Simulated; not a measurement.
**Molecular dynamics of K₃Pt₂O₄**

The input (input.yaml):

```yaml
accuracy: low
crystal:
  lattice:
    - [3.10575, -4.6763, 0.0]
    - [3.10575, 4.6763, 0.0]
    - [0.0, 0.0, 11.6251]
  atoms:
    - { symbol: K, position: [0.6457, 0.3543, 0.0671] }
    - { symbol: K, position: [0.3543, 0.6457, 0.5671] }
    - { symbol: K, position: [0.3543, 0.6457, 0.9329] }
    - { symbol: K, position: [0.6457, 0.3543, 0.4329] }
    - { symbol: K, position: [0.2911, 0.7089, 0.25] }
    - { symbol: K, position: [0.7089, 0.2911, 0.75] }
    - { symbol: Pt, position: [0.9208, 0.0792, 0.25] }
    - { symbol: Pt, position: [0.0792, 0.9208, 0.75] }
    - { symbol: Pt, position: [0.0, 0.0, 0.0] }
    - { symbol: Pt, position: [0.0, 0.0, 0.5] }
    - { symbol: O, position: [0.8701, 0.7075, 0.8812] }
    - { symbol: O, position: [0.1299, 0.2925, 0.3812] }
    - { symbol: O, position: [0.7075, 0.8701, 0.1188] }
    - { symbol: O, position: [0.2925, 0.1299, 0.6188] }
    - { symbol: O, position: [0.1299, 0.2925, 0.1188] }
    - { symbol: O, position: [0.8701, 0.7075, 0.6188] }
    - { symbol: O, position: [0.2925, 0.1299, 0.8812] }
    - { symbol: O, position: [0.7075, 0.8701, 0.3812] }
basis:
  ecutwfc: 420.0
kpoints:
  mp_grid: { grid: [2, 2, 1] }
hamiltonian:
  xc: pbe
  dispersion: d3bj
scf:
  occupations: { method: fermi_dirac, width: 0.05 }
  lower_state_search: "off"
md:
  timestep: 1.5
  n_steps: 150
  ensemble: nvt_nose_hoover
  temperature: 900.0
  initial_velocities: maxwell_boltzmann
  seed: 693902
  nose_hoover: { tau: 100.0, chain_length: 3 }
```

Launched with:

```bash
$ dft run input.yaml --threads 1 --pin off --max-ram 3072MiB --backend cpu --events-out ev --progress --plain --runs-dir out
```

It starts from an unrelaxed structure (largest force component 0.60 eV/Å).

Output, in part (step lines):

```
md step     0: t =     0.00 fs  T =   900.0 K  F+E_penalty+E_count = -63861.77111593 eV  E_kin = 1.977678 eV  conserved = -63859.79343794 eV  (10 SCF iters)
[... lines left out ...]
```

The steps, from the saved trajectory:

```json
{"time (fs)": "0.0", "T (K)": "900", "potential energy less start (eV)": "0.000", "conserved less start (meV/atom)": "0.00"}
{"time (fs)": "7.5", "T (K)": "849", "potential energy less start (eV)": "0.111", "conserved less start (meV/atom)": "0.01"}
{"time (fs)": "15.0", "T (K)": "698", "potential energy less start (eV)": "0.446", "conserved less start (meV/atom)": "0.09"}
{"time (fs)": "22.5", "T (K)": "652", "potential energy less start (eV)": "0.552", "conserved less start (meV/atom)": "0.04"}
{"time (fs)": "30.0", "T (K)": "596", "potential energy less start (eV)": "0.683", "conserved less start (meV/atom)": "0.00"}
{"time (fs)": "37.5", "T (K)": "419", "potential energy less start (eV)": "1.084", "conserved less start (meV/atom)": "0.07"}
{"time (fs)": "45.0", "T (K)": "288", "potential energy less start (eV)": "1.385", "conserved less start (meV/atom)": "0.11"}
{"time (fs)": "52.5", "T (K)": "328", "potential energy less start (eV)": "1.313", "conserved less start (meV/atom)": "0.05"}
{"time (fs)": "60.0", "T (K)": "386", "potential energy less start (eV)": "1.211", "conserved less start (meV/atom)": "-0.01"}
{"time (fs)": "67.5", "T (K)": "321", "potential energy less start (eV)": "1.386", "conserved less start (meV/atom)": "0.08"}
{"time (fs)": "75.0", "T (K)": "358", "potential energy less start (eV)": "1.339", "conserved less start (meV/atom)": "0.08"}
{"time (fs)": "82.5", "T (K)": "496", "potential energy less start (eV)": "1.085", "conserved less start (meV/atom)": "0.00"}
{"time (fs)": "90.0", "T (K)": "490", "potential energy less start (eV)": "1.161", "conserved less start (meV/atom)": "0.07"}
{"time (fs)": "97.5", "T (K)": "471", "potential energy less start (eV)": "1.262", "conserved less start (meV/atom)": "0.12"}
{"time (fs)": "105.0", "T (K)": "569", "potential energy less start (eV)": "1.108", "conserved less start (meV/atom)": "0.09"}
{"time (fs)": "112.5", "T (K)": "703", "potential energy less start (eV)": "0.882", "conserved less start (meV/atom)": "0.04"}
{"time (fs)": "120.0", "T (K)": "714", "potential energy less start (eV)": "0.927", "conserved less start (meV/atom)": "0.05"}
{"time (fs)": "127.5", "T (K)": "655", "potential energy less start (eV)": "1.113", "conserved less start (meV/atom)": "0.13"}
{"time (fs)": "135.0", "T (K)": "715", "potential energy less start (eV)": "1.029", "conserved less start (meV/atom)": "0.05"}
{"time (fs)": "142.5", "T (K)": "722", "potential energy less start (eV)": "1.061", "conserved less start (meV/atom)": "0.04"}
{"time (fs)": "150.0", "T (K)": "602", "potential energy less start (eV)": "1.363", "conserved less start (meV/atom)": "0.13"}
{"time (fs)": "157.5", "T (K)": "573", "potential energy less start (eV)": "1.461", "conserved less start (meV/atom)": "0.13"}
{"time (fs)": "165.0", "T (K)": "633", "potential energy less start (eV)": "1.362", "conserved less start (meV/atom)": "0.07"}
{"time (fs)": "172.5", "T (K)": "641", "potential energy less start (eV)": "1.382", "conserved less start (meV/atom)": "0.09"}
{"time (fs)": "180.0", "T (K)": "646", "potential energy less start (eV)": "1.409", "conserved less start (meV/atom)": "0.12"}
{"time (fs)": "187.5", "T (K)": "711", "potential energy less start (eV)": "1.307", "conserved less start (meV/atom)": "0.09"}
{"time (fs)": "195.0", "T (K)": "773", "potential energy less start (eV)": "1.217", "conserved less start (meV/atom)": "0.10"}
{"time (fs)": "202.5", "T (K)": "825", "potential energy less start (eV)": "1.151", "conserved less start (meV/atom)": "0.09"}
{"time (fs)": "210.0", "T (K)": "826", "potential energy less start (eV)": "1.199", "conserved less start (meV/atom)": "0.10"}
{"time (fs)": "217.5", "T (K)": "778", "potential energy less start (eV)": "1.353", "conserved less start (meV/atom)": "0.11"}
{"time (fs)": "225.0", "T (K)": "726", "potential energy less start (eV)": "1.511", "conserved less start (meV/atom)": "0.14"}
```

All steps were run. The conserved energy stayed within 0.14 meV per atom of its start (net change 0.14 meV per atom), so the integration is sound. The mean temperature of the second half is 22 % below the set value. A run of 0.23 ps of so small a system gives no equilibrium averages. Limits of this set-up: coarse k mesh, low accuracy level.

Mean squared displacements from the first frame to the last, about the centre of mass: K 0.14 Å², Pt 0.04 Å², O 0.06 Å².

Last frame:

```xyz
18
Lattice="3.1058 -4.6763 0.0000 3.1058 4.6763 0.0000 0.0000 0.0000 11.6251" Properties=species:S:1:pos:R:3
K 2.986 -1.420 1.487
K 3.042 1.505 6.698
K 3.071 1.488 10.848
K 2.965 -1.438 4.960
K 2.910 1.693 3.097
K 3.253 -1.694 8.829
Pt 3.011 -4.014 3.025
Pt 3.250 4.106 8.491
Pt -0.015 -0.122 -0.015
Pt 0.062 0.032 5.736
O 4.871 -0.560 10.175
O 1.276 0.911 4.577
O 4.806 0.504 1.397
O 1.467 -0.920 6.848
O 1.189 0.759 1.482
O 4.997 -0.884 7.012
O 1.246 -0.852 10.311
O 4.818 0.692 4.581
```

The run took 14 min on 1 thread of Arm Neoverse V1 (shared host), peak memory 0.75 GiB.
